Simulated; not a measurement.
**CoSi3Ru2: properties of a relaxed candidate**

Aim: for this structure of CoSi3Ru2, get its elastic tensor and see how the gap depends on the functional.

Computed with an electronic-structure code (DFT PBE, scalar-relativistic, plane waves, PAW, unless a step names another level, unless a step's input says otherwise).

2 further runs of the same task are left out: 1 that didn't finish, 1 set aside as unsound or not needed.

## Step 1: The system as given

The structure is tetragonal, space group P4/mmm (No. 123). Conventional cell: a = 2.917 Å, b = 2.917 Å, c = 8.497 Å, α = 90.00°, β = 90.00°, γ = 90.00°. Co (site symmetry 4/mmm) is surrounded by 8 Si at 2.44 Å and 2 Ru at 2.77 Å. Si (site symmetry 4mm) has 4 Co at 2.44 Å and 4 Ru at 2.53 Å and 1 Si at 2.60 Å as nearest neighbours. Si (site symmetry 4/mmm) is surrounded by 8 Ru at 2.54 Å. Around Ru (site symmetry 4mm) lie 8 Si at 2.53 to 2.54 Å and 1 Co at 2.77 Å.

Coordinates:

```xyz
6
Lattice="2.9168 0.0000 0.0000 0.0000 2.9168 0.0000 0.0000 0.0000 8.4969" Properties=species:S:1:pos:R:3 pbc="T T T"
Co    0.0000    0.0000    0.0000
Si    1.4584    1.4584    7.1966
Si    1.4584    1.4584    1.3003
Si    1.4584    1.4584    4.2484
Ru    0.0000    0.0000    5.7258
Ru    0.0000    0.0000    2.7711
```

The cell was relaxed beforehand at this level, from a generated guess; it needn't be the stable form of this composition. At a tolerance of 0.05 Å it has space group P4/mmm (No. 123); it has 12.05 Å³/atom, an uncorrected energy of -0.53 eV/atom over the elements and, on its mesh, gap none (metal).

## Step 2: Elastic constants, atoms relaxed

Input file input.yaml:

```yaml
crystal:
  lattice:
    - [2.9167220721, 0.0, 0.0]
    - [0.0, 2.9167220721, 0.0]
    - [0.0, 0.0, 8.5084642221]
  atoms:
    - { symbol: Co, position: [0.0, 0.0, 0.0] }
    - { symbol: Si, position: [0.5, 0.5, 0.8467666088] }
    - { symbol: Si, position: [0.5, 0.5, 0.1532333912] }
    - { symbol: Si, position: [0.5, 0.5, 0.5] }
    - { symbol: Ru, position: [0.0, 0.0, 0.6735446658] }
    - { symbol: Ru, position: [0.0, 0.0, 0.3264553342] }
basis:
  ecutwfc: 420
kpoints:
  mp_grid: { grid: [12, 12, 6] }
hamiltonian:
  xc: pbe
scf:
  occupations: { method: fermi_dirac, width: 0.15 }
output:
  forces: true
  stress: true
  eigenvalues: true
elastic:
  mode: relaxed_ion
  amplitude: 0.005
  stencil: two_point
```

On the command line:

```sh
$ dft run input.yaml --threads 1 --pin off --max-ram 2560MiB --backend cpu --events-out ev --progress --plain --runs-dir out
```

The log of the run:

```text
Warning: RAYON_NUM_THREADS=1 ignored (pool sized by the plan → 1); use --threads N
band count auto-derived: 39 (N_el = 61.0; filled up to band 31; 37 by the electrons, moments and atoms)
Engine: dft, x86_64-unknown-linux-gnu
Pseudopotentials: kind: paw
Pseudopotential: Co, paw, valence charge 17, recommended cutoff 420 eV (normal), Co.paw
Pseudopotential: Si, paw, valence charge 4, recommended cutoff 420 eV (normal), Si.paw
Pseudopotential: Ru, paw, valence charge 16, recommended cutoff 420 eV (normal), Ru.paw
Functional definition: PBE
  parameter kappa = 0.804
  parameter beta = 0.06672455060314922
  exchange = pbe_x(kappa = kappa, mu = beta*pi^2/3)
  correlation = pbe_c(beta = beta)
Crystal: 6 atoms, lattice volume = 72.384 Å³
Basis set: ecut = 420 eV, 1377 PW (Γ), exchange–correlation on 40×40×120 points (8 copies of the dense FFT grid, shifted against one another)
Bands: 39, of which v1, the nominal top of the filled ones, is band 31 counted from 1 (30 counted from 0)
Symmetry: 16 space group operations
Space group: P4/mmm (ITA 123), of the structure as read, at distance tolerance 4.2e-5 Å
k-points: 112 of 864
Non-local potential: Co, projectors of the file, l = 0: 3, l = 1: 2, l = 2: 3, l = 3: 1
Non-local potential: Si, projectors of the file, l = 0: 2, l = 1: 2, l = 2: 2
Non-local potential: Ru, projectors of the file, l = 0: 3, l = 1: 2, l = 2: 2, l = 3: 1
PAW form: soft (Blöchl's): semilocal exchange-correlation on the pseudo side does not see the compensation charge
PAW one-centre angular grid: Co, 590 points (default); XC on 64 Gauss nodes
PAW one-centre angular grid: Si, 110 points (default); XC on 64 Gauss nodes
PAW one-centre angular grid: Ru, 590 points (default); XC on 64 Gauss nodes
Initial density: superposition of atomic densities (neutral atoms: chi_scale 0, normalization atom), corrected by the library's trained network
Initial wavefunctions: pseudopotential atomic-orbital guess
Functional: x = pbe(κ = 0.804, μ = 0.2195149727645171), c = pbe(β = 0.06672455060314922)
SCF iter   1: F=—  HF=-18794.264048 eV  |F-HF|=—  |Δ(HF+E_count)|=         —  Δρ=7.73e-3  dr2=3.84e-2  ethr=1.77e-3  ⟨swp⟩=6.3  Hψ=17391  notcnv=0
preconditioner: auto → Kerker (q_TF=auto, 2.652 Å⁻¹)  [metal: Δε(μ)=0.011 eV  Ē_g=7.453 eV  σ=0.150 eV  W_gap=0.02  n_scr=26 (ndim 8)  ℏωp=26.5 eV  f_vac=0.000  D(μ)=2.34/eV (n_scr^D=18)]
SCF iter   2: F=—  HF=-18794.257622 eV  |F-HF|=—  |Δ(HF+E_count)|=   6.43e-3  Δρ=3.66e-3  dr2=1.29e-2  ethr=6.30e-5  ⟨swp⟩=1.1  Hψ=5271  notcnv=0
SCF iter   3: F=—  HF=-18794.255865 eV  |F-HF|=—  |Δ(HF+E_count)|=   1.76e-3  Δρ=7.69e-4  dr2=1.50e-3  ethr=2.11e-5  ⟨swp⟩=1.5  Hψ=5326  notcnv=0
SCF iter   4: F=—  HF=-18794.255779 eV  |F-HF|=—  |Δ(HF+E_count)|=   8.55e-5  Δρ=2.09e-4  dr2=2.72e-4  ethr=2.46e-6  ⟨swp⟩=1.0  Hψ=4370  notcnv=0
SCF iter   5: F=—  HF=-18794.255753 eV  |F-HF|=—  |Δ(HF+E_count)|=   2.61e-5  Δρ=2.21e-4  dr2=6.26e-5  ethr=4.45e-7  ⟨swp⟩=2.2  Hψ=6258  notcnv=0
SCF iter   6: F=—  HF=-18794.255721 eV  |F-HF|=—  |Δ(HF+E_count)|=   3.23e-5  Δρ=5.19e-5  dr2=8.59e-7  ethr=1.03e-7  ⟨swp⟩=1.1  Hψ=4387  notcnv=0
SCF iter   7: F=—  HF=-18794.255725 eV  |F-HF|=—  |Δ(HF+E_count)|=   4.30e-6  Δρ=1.23e-5  dr2=1.15e-7  ethr=1.41e-9  ⟨swp⟩=2.0  Hψ=7554  notcnv=0
SCF iter   8: F=—  HF=-18794.255725 eV  |F-HF|=—  |Δ(HF+E_count)|=   1.91e-8  Δρ=2.30e-6  dr2=1.01e-8  ethr=1.88e-10  ⟨swp⟩=2.0  Hψ=5256  notcnv=0
SCF iter   9: F=—  HF=-18794.255725 eV  |F-HF|=—  |Δ(HF+E_count)|=   1.60e-9  Δρ=7.01e-7  dr2=5.07e-10  ethr=1.65e-11  ⟨swp⟩=2.2  Hψ=5921  notcnv=0
SCF iter  10: F=—  HF=-18794.255725 eV  |F-HF|=—  |Δ(HF+E_count)|=  2.18e-11  Δρ=8.67e-8  dr2=5.39e-12  ethr=8.31e-13 (applied; sched 1.00e-12)  ⟨swp⟩=1.3  Hψ=4461  notcnv=0
SCF iter  11: F=—  HF=-18794.255725 eV  |F-HF|=—  |Δ(HF+E_count)|=  3.64e-12  Δρ=2.15e-8  dr2=3.39e-13  ethr=8.83e-15 (applied; sched 1.00e-12)  ⟨swp⟩=2.1  Hψ=7521  notcnv=0
SCF iter  12: F=-18794.255725 eV  HF=-18794.255725 eV  |F-HF|=0.00e0  |Δ(HF+E_count)|=    0.00e0  Δρ=8.93e-9  dr2=4.49e-14  ethr=1.00e-12  ⟨swp⟩=4.0  Hψ=15043  notcnv=0
SCF 1 converged in 12 iterations: F = -18794.255725 eV  dr2 = 4.49e-14
relax step   1: F+E_penalty+E_count = -18794.25572519 eV  Δ(F+E_penalty+E_count) = +0.000e0 eV  max|allowed force component| = 8.937e-4 eV/Å  Δτ_max = 0.0000 Å  (12 SCF iters, accepted)
[... from here on, the SCF cycles and remarks between the steps are left out ...]
relax step   2: F+E_penalty+E_count = -18794.25572524 eV  Δ(F+E_penalty+E_count) = -5.233e-8 eV  max|allowed force component| = 2.755e-4 eV/Å  Δτ_max = 0.0000 Å  (11 SCF iters, accepted)
relax step   3: F+E_penalty+E_count = -18794.25572525 eV  Δ(F+E_penalty+E_count) = -4.562e-9 eV  max|allowed force component| = 2.260e-7 eV/Å  Δτ_max = 0.0000 Å  (12 SCF iters, accepted)
relax step   1: F+E_penalty+E_count = -18794.25342556 eV  Δ(F+E_penalty+E_count) = +0.000e0 eV  max|allowed force component| = 1.034e-2 eV/Å  Δτ_max = 0.0000 Å  (14 SCF iters, accepted)
relax step   2: F+E_penalty+E_count = -18794.25343323 eV  Δ(F+E_penalty+E_count) = -7.669e-6 eV  max|allowed force component| = 2.104e-4 eV/Å  Δτ_max = 0.0005 Å  (10 SCF iters, accepted)
relax step   3: F+E_penalty+E_count = -18794.25343323 eV  Δ(F+E_penalty+E_count) = -3.060e-9 eV  max|allowed force component| = 1.693e-6 eV/Å  Δτ_max = 0.0000 Å  (11 SCF iters, accepted)
relax step   1: F+E_penalty+E_count = -18794.25347993 eV  Δ(F+E_penalty+E_count) = +0.000e0 eV  max|allowed force component| = 1.015e-2 eV/Å  Δτ_max = 0.0000 Å  (14 SCF iters, accepted)
relax step   2: F+E_penalty+E_count = -18794.25348758 eV  Δ(F+E_penalty+E_count) = -7.650e-6 eV  max|allowed force component| = 2.508e-4 eV/Å  Δτ_max = 0.0005 Å  (10 SCF iters, accepted)
relax step   3: F+E_penalty+E_count = -18794.25348758 eV  Δ(F+E_penalty+E_count) = -4.835e-9 eV  max|allowed force component| = 8.870e-7 eV/Å  Δτ_max = 0.0000 Å  (11 SCF iters, accepted)
relax step   1: F+E_penalty+E_count = -18794.25323277 eV  Δ(F+E_penalty+E_count) = +0.000e0 eV  max|allowed force component| = 1.822e-2 eV/Å  Δτ_max = 0.0000 Å  (14 SCF iters, accepted)
relax step   2: F+E_penalty+E_count = -18794.25327101 eV  Δ(F+E_penalty+E_count) = -3.824e-5 eV  max|allowed force component| = 1.075e-3 eV/Å  Δτ_max = 0.0014 Å  (11 SCF iters, accepted)
relax step   3: F+E_penalty+E_count = -18794.25327112 eV  Δ(F+E_penalty+E_count) = -1.102e-7 eV  max|allowed force component| = 1.215e-5 eV/Å  Δτ_max = 0.0001 Å  (8 SCF iters, accepted)
relax step   1: F+E_penalty+E_count = -18794.25329526 eV  Δ(F+E_penalty+E_count) = +0.000e0 eV  max|allowed force component| = 1.893e-2 eV/Å  Δτ_max = 0.0000 Å  (13 SCF iters, accepted)
relax step   2: F+E_penalty+E_count = -18794.25333876 eV  Δ(F+E_penalty+E_count) = -4.350e-5 eV  max|allowed force component| = 1.589e-3 eV/Å  Δτ_max = 0.0014 Å  (11 SCF iters, accepted)
relax step   3: F+E_penalty+E_count = -18794.25333905 eV  Δ(F+E_penalty+E_count) = -2.940e-7 eV  max|allowed force component| = 2.223e-5 eV/Å  Δτ_max = 0.0001 Å  (8 SCF iters, accepted)
relax step   1: F+E_penalty+E_count = -18794.25533342 eV  Δ(F+E_penalty+E_count) = +0.000e0 eV  max|allowed force component| = 7.336e-3 eV/Å  Δτ_max = 0.0000 Å  (12 SCF iters, accepted)
relax step   2: F+E_penalty+E_count = -18794.25534944 eV  Δ(F+E_penalty+E_count) = -1.602e-5 eV  max|allowed force component| = 3.754e-3 eV/Å  Δτ_max = 0.0008 Å  (8 SCF iters, accepted)
relax step   3: F+E_penalty+E_count = -18794.25535810 eV  Δ(F+E_penalty+E_count) = -8.652e-6 eV  max|allowed force component| = 7.185e-4 eV/Å  Δτ_max = 0.0012 Å  (9 SCF iters, accepted)
relax step   4: F+E_penalty+E_count = -18794.25535820 eV  Δ(F+E_penalty+E_count) = -1.036e-7 eV  max|allowed force component| = 3.430e-4 eV/Å  Δτ_max = 0.0001 Å  (12 SCF iters, accepted)
relax step   5: F+E_penalty+E_count = -18794.25535823 eV  Δ(F+E_penalty+E_count) = -2.768e-8 eV  max|allowed force component| = 7.905e-7 eV/Å  Δτ_max = 0.0001 Å  (12 SCF iters, accepted)
relax step   1: F+E_penalty+E_count = -18794.25533342 eV  Δ(F+E_penalty+E_count) = +0.000e0 eV  max|allowed force component| = 7.336e-3 eV/Å  Δτ_max = 0.0000 Å  (12 SCF iters, accepted)
relax step   2: F+E_penalty+E_count = -18794.25535821 eV  Δ(F+E_penalty+E_count) = -2.479e-5 eV  max|allowed force component| = 4.551e-4 eV/Å  Δτ_max = 0.0021 Å  (9 SCF iters, accepted)
relax step   3: F+E_penalty+E_count = -18794.25535823 eV  Δ(F+E_penalty+E_count) = -1.191e-8 eV  max|allowed force component| = 1.270e-4 eV/Å  Δτ_max = 0.0000 Å  (8 SCF iters, accepted)
relax step   4: F+E_penalty+E_count = -18794.25535823 eV  Δ(F+E_penalty+E_count) = -1.117e-9 eV  max|allowed force component| = 4.972e-5 eV/Å  Δτ_max = 0.0000 Å  (12 SCF iters, accepted)
relax step   1: F+E_penalty+E_count = -18794.25536072 eV  Δ(F+E_penalty+E_count) = +0.000e0 eV  max|allowed force component| = 4.164e-4 eV/Å  Δτ_max = 0.0000 Å  (11 SCF iters, accepted)
relax step   2: F+E_penalty+E_count = -18794.25536073 eV  Δ(F+E_penalty+E_count) = -1.036e-8 eV  max|allowed force component| = 9.267e-7 eV/Å  Δτ_max = 0.0000 Å  (12 SCF iters, accepted)
relax step   1: F+E_penalty+E_count = -18794.25536072 eV  Δ(F+E_penalty+E_count) = +0.000e0 eV  max|allowed force component| = 4.164e-4 eV/Å  Δτ_max = 0.0000 Å  (11 SCF iters, accepted)
relax step   2: F+E_penalty+E_count = -18794.25536073 eV  Δ(F+E_penalty+E_count) = -8.920e-9 eV  max|allowed force component| = 1.548e-4 eV/Å  Δτ_max = 0.0000 Å  (12 SCF iters, accepted)
relax step   3: F+E_penalty+E_count = -18794.25536073 eV  Δ(F+E_penalty+E_count) = -1.437e-9 eV  max|allowed force component| = 7.198e-6 eV/Å  Δτ_max = 0.0000 Å  (11 SCF iters, accepted)
iter 1 solved again at ethr=2.70e-12 eV; its pass at ethr=3.10e-3 eV (dr2=1.65e-9 eV) is discarded
SCF iter   1: F=—  HF=-18794.255388 eV  |F-HF|=—  |Δ(HF+E_count)|=         —  Δρ=2.40e-6  dr2=1.81e-9  ethr=2.70e-12  ⟨swp⟩=2.0  Hψ=29414  notcnv=0
SCF iter   2: F=—  HF=-18794.255361 eV  |F-HF|=—  |Δ(HF+E_count)|=   2.75e-5  Δρ=1.03e-6  dr2=2.57e-10  ethr=2.70e-12  ⟨swp⟩=3.1  Hψ=17060  notcnv=0
SCF iter   3: F=—  HF=-18794.255361 eV  |F-HF|=—  |Δ(HF+E_count)|=  4.73e-11  Δρ=7.09e-7  dr2=1.29e-10  ethr=4.22e-13 (applied; sched 1.00e-12)  ⟨swp⟩=1.0  Hψ=6708  notcnv=0
SCF iter   4: F=—  HF=-18794.255361 eV  |F-HF|=—  |Δ(HF+E_count)|=  3.27e-11  Δρ=3.64e-7  dr2=4.13e-11  ethr=2.11e-13 (applied; sched 1.00e-12)  ⟨swp⟩=1.0  Hψ=6708  notcnv=0
SCF iter   5: F=—  HF=-18794.255361 eV  |F-HF|=—  |Δ(HF+E_count)|=  1.09e-11  Δρ=3.09e-7  dr2=3.00e-11  ethr=6.77e-14 (applied; sched 1.00e-12)  ⟨swp⟩=1.0  Hψ=6708  notcnv=0
SCF iter   6: F=—  HF=-18794.255361 eV  |F-HF|=—  |Δ(HF+E_count)|=  3.64e-12  Δρ=2.57e-7  dr2=2.07e-11  ethr=4.92e-14 (applied; sched 1.00e-12)  ⟨swp⟩=1.0  Hψ=6708  notcnv=0
SCF iter   7: F=—  HF=-18794.255361 eV  |F-HF|=—  |Δ(HF+E_count)|=    0.00e0  Δρ=1.63e-7  dr2=8.33e-12  ethr=3.39e-14 (applied; sched 1.00e-12)  ⟨swp⟩=1.0  Hψ=6708  notcnv=0
SCF iter   8: F=—  HF=-18794.255361 eV  |F-HF|=—  |Δ(HF+E_count)|=    0.00e0  Δρ=1.53e-7  dr2=7.44e-12  ethr=1.37e-14 (applied; sched 1.00e-12)  ⟨swp⟩=1.0  Hψ=6708  notcnv=0
SCF iter   9: F=—  HF=-18794.255361 eV  |F-HF|=—  |Δ(HF+E_count)|=  7.28e-12  Δρ=1.34e-7  dr2=5.59e-12  ethr=1.22e-14 (applied; sched 1.00e-12)  ⟨swp⟩=1.0  Hψ=6708  notcnv=0
iter 10 did not close the SCF: its close was put off for the readings that it lacked (scf_convergence_deferred on its scf_iter line)
SCF iter  10: F=-18794.255361 eV  HF=-18794.255361 eV  |F-HF|=0.00e0  |Δ(HF+E_count)|=  7.28e-12  Δρ=2.86e-9  dr2=5.43e-15  ethr=9.16e-15 (applied; sched 1.00e-12)  ⟨swp⟩=2.0  Hψ=9039  notcnv=0
iter 11 did not close the SCF: its close was put off for the readings that it lacked (scf_convergence_deferred on its scf_iter line)
SCF iter  11: F=-18794.255361 eV  HF=-18794.255361 eV  |F-HF|=3.64e-12  |Δ(HF+E_count)|=  7.28e-12  Δρ=1.90e-9  dr2=3.67e-15  ethr=1.64e-16 (applied; sched 1.00e-12)  ⟨swp⟩=1.6  Hψ=7135  notcnv=0
iter 12 did not close the SCF: its close was put off for the readings that it lacked (scf_convergence_deferred on its scf_iter line)
SCF iter  12: F=-18794.255361 eV  HF=-18794.255361 eV  |F-HF|=7.28e-12  |Δ(HF+E_count)|=  7.28e-12  Δρ=7.11e-10  dr2=9.98e-16  ethr=1.64e-16 (applied; sched 1.00e-12)  ⟨swp⟩=1.0  Hψ=6708  notcnv=0
iter 13 did not close the SCF: its close was put off for the readings that it lacked (scf_convergence_deferred on its scf_iter line)
SCF iter  13: F=-18794.255361 eV  HF=-18794.255361 eV  |F-HF|=3.64e-12  |Δ(HF+E_count)|=    0.00e0  Δρ=2.34e-10  dr2=5.70e-17  ethr=1.64e-16 (applied; sched 1.00e-12)  ⟨swp⟩=1.0  Hψ=6708  notcnv=0
SCF iter  14: F=-18794.255361 eV  HF=-18794.255361 eV  |F-HF|=0.00e0  |Δ(HF+E_count)|=    0.00e0  Δρ=5.90e-11  dr2=9.78e-18  ethr=1.00e-12  ⟨swp⟩=2.0  Hψ=14448  notcnv=0
SCF 38 converged in 14 iterations: F = -18794.255361 eV  dr2 = 9.78e-18
SCF converged after 14 iterations
Free energy (F): -18794.255725 eV
Harris-Foulkes:  -18794.255725 eV  (|F-HF|=7.28e-12)
Internal energy: -18794.082593 eV  (E = F + TS)
E sigma→0 (E₀):  -18794.169159 eV
Entropy (-TS):   -0.173132 eV (-28.855 meV/atom)
Fermi energy:    18.564827 eV
--- Per-component energies (eV) ---
  E_band       = -375.691302
  E_kinetic    = 1626.772704
  E_local      = -6945.816770  (includes V_loc(G=0)·N_el)
  E_nonlocal   = 1217.939895
  E_hartree    = 2753.644962
  E_xc         = -714.257311
  E_vxc        = -835.749498  (∫ρ·V_xc dr)
  E_paw        = -9978.583146  (= ΣΔE_a)
  E_vpaw       = -946.127147  (= ΣTr[D̂ρ^β])
  E_aug_tail   = -0.000410  (compensation charges beyond the density's cutoff)
  E_ewald      = -6753.782517
  E_smearing   = -0.173132  (= −TS)
  E_closure    = 0.000000  (closes the sum)
  Σ components = -18794.255725   (vs F -18794.255725, Δ=0.00e0)
--- Forces (eV/Å), atoms counted from 1 ---
  atom   1  Co     0.00000000     0.00000000     0.00000000
  atom   2  Si     0.00000000     0.00000000    -0.00000023
  atom   3  Si    -0.00000000     0.00000000     0.00000023
  atom   4  Si    -0.00000000    -0.00000000     0.00000000
  atom   5  Ru    -0.00000000     0.00000000    -0.00000010
  atom   6  Ru     0.00000000     0.00000000     0.00000010
  max |Σ_I F_I| component: 8.43e-29 eV/Å
--- Stress (GPa, compression-positive) ---
        0.000367      -0.000000      -0.000000
       -0.000000       0.000367      -0.000000
       -0.000000      -0.000000      -0.003409
  P = ⅓ Tr σ = -0.0009 GPa (-0.009 kbar)
--- Band table (eV; the first three rows and the last of 112) ---
  k-point 0: bands = ["-76.4350", "-54.3454", "-54.3358", "-39.7635", "-39.7422", "-39.7422", "-24.4975", "-24.3726", "-24.2703", "-24.2703", "-24.2594", "-24.2594", "5.1234", "7.1503", "7.4700", "12.2662", "12.4206", "13.6581", "14.1681", "14.1914", "15.4982", "15.6936", "15.6936", "16.0162", "16.0162", "17.2360", "17.6006", "17.6006", "17.8057", "17.9400", "18.7555", "19.3145", "20.8939", "20.8939", "22.0392", "24.4408", "24.4408", "24.4917", "24.4917"]
[... 3 lines left out ...]
--- Elastic constants: 4 strain directions × 2 members + reference (group order 16) ---
  dense FFT box of the reference and of every strained cell: 20×20×60
  strains applied: 11, 33, 23, 12; error gains: componentwise 1.00 (the most a stress slope's error grows in a printed constant), spectral 1.41 (1 for all six strains in a standard setting)
  reference relaxed by the batch: 3 steps; max|allowed force component| 8.94e-4 eV/Å at the deck's positions, 2.26e-7 at the last accepted step, 2.25e-7 by the solve of record
  largest displacement 4.1e-5 Å; the constants are those of the deck's cell at these positions:
  atoms:
    - { symbol: Co, position: [2.6441403498096055e-36, -1.8219816331407482e-38, 1.285877445068189e-22] }
    - { symbol: Si, position: [0.5, 0.5, 0.8467631219234514] }
    - { symbol: Si, position: [0.5, 0.5, 0.15323687807654876] }
    - { symbol: Si, position: [0.5, 0.5, 0.5000000000000001] }
    - { symbol: Ru, position: [-2.5860384470384812e-36, 4.450001223799985e-39, 0.6735494742557862] }
    - { symbol: Ru, position: [-3.392076404556969e-36, 4.450001223799985e-39, 0.32645052574421407] }
  C = ∂σ_k/∂η_j (tension-positive GPa; Voigt order 11 22 33 23 13 12):
       400.247    166.609    143.333      0.000      0.000     -0.000
       166.609    400.247    143.333      0.000      0.000     -0.000
       143.284    143.284    427.327     -0.000      0.000      0.000
         0.000     -0.000     -0.000     64.294      0.000     -0.000
        -0.000      0.000     -0.000     -0.000     64.294     -0.000
         0.000     -0.000     -0.000      0.000      0.000     63.849
  reference stress σ⁰ (GPa):     -0.000     -0.000      0.003      0.000      0.000      0.000
  C* (energy form; C + prestress term) asymmetry max|C*_kj − C*_jk| = 4.493e-2 GPa — a small one proves nothing (zero by symmetry where the batch's group is 432, −43m or m−3m); a large one is finite-difference/SCF noise where every solve meets its electron count
  moduli (Voigt/Reuss/Hill, GPa): K = 237.14/237.14/237.14   G = 90.13/80.13/85.13   E = 228.09   ν = 0.340
  mechanically stable: yes (min eigenvalue of sym C = 63.85 GPa)
  the stresses are not corrected for the forces that the relaxations left standing (`elastic.f_tol`)
  strain η (Voigt 11):  stress-route row diagonal C_11 = 400.25 GPa, energy-path curvature d²(F+E_count+ΔE)/dδ²/Ω₀ = 400.19 GPa
         δ    σ_11 (GPa)             F (eV)   n_scf  n_hpsi   n_pw
    -5.000e-3      -2.0420      -18794.2534332      14  159996   1432   relax 3 steps, max|allowed force component| 1.69e-6 eV/Å
     5.000e-3       1.9605      -18794.2534876      14  159956   1444   relax 3 steps, max|allowed force component| 8.87e-7 eV/Å
  strain η (Voigt 33):  stress-route row diagonal C_33 = 427.33 GPa, energy-path curvature d²(F+E_count+ΔE)/dδ²/Ω₀ = 427.31 GPa
         δ    σ_33 (GPa)             F (eV)   n_scf  n_hpsi   n_pw
    -5.000e-3      -2.1883      -18794.2532711      14   91713   1428   relax 3 steps, max|allowed force component| 1.22e-5 eV/Å
     5.000e-3       2.0849      -18794.2533390      14   92759   1448   relax 3 steps, max|allowed force component| 2.22e-5 eV/Å
  strain η (Voigt 23):  stress-route row diagonal C_44 = 64.29 GPa, energy-path curvature d²(F+E_count+ΔE)/dδ²/Ω₀ = 64.27 GPa
         δ    σ_23 (GPa)             F (eV)   n_scf  n_hpsi   n_pw
    -5.000e-3      -0.3215      -18794.2553582      14  217717   1432   relax 5 steps, max|allowed force component| 7.90e-7 eV/Å
     5.000e-3       0.3215      -18794.2553582      14  217734   1432   relax 4 steps, max|allowed force component| 4.97e-5 eV/Å
  strain η (Voigt 12):  stress-route row diagonal C_66 = 63.85 GPa, energy-path curvature d²(F+E_count+ΔE)/dδ²/Ω₀ = 63.82 GPa
         δ    σ_12 (GPa)             F (eV)   n_scf  n_hpsi   n_pw
    -5.000e-3      -0.3192      -18794.2553607      14  140699   1434   relax 2 steps, max|allowed force component| 9.27e-7 eV/Å
     5.000e-3       0.3192      -18794.2553607      14  140712   1434   relax 3 steps, max|allowed force component| 7.20e-6 eV/Å
```

Wall time 21 min (1 thread of Intel Xeon at 2.70GHz, shared host); peak memory 0.89 GiB.

What follows for a polycrystal (Hill averages; density 7.922 g/cm³):

| quantity | value |
| --- | --- |
| bulk modulus B | 237.1 GPa |
| shear modulus G | 85.1 GPa |
| B/G | 2.79 |
| universal anisotropy index | 0.62 |
| sound speeds v_l, v_t | 6653, 3278 m/s |
| Debye temperature Θ | 478 K |

Young's modulus by Cartesian direction:

```csv
direction,E (GPa)
"(1, 0, 0)",312
"(0, 1, 0)",312
"(0, 0, 1)",355
"(1, 1, 0)",201
"(1, 0, 1)",199
"(0, 1, 1)",199
"(1, 1, 1)",177
```

(Continued in part 2 of 2.)
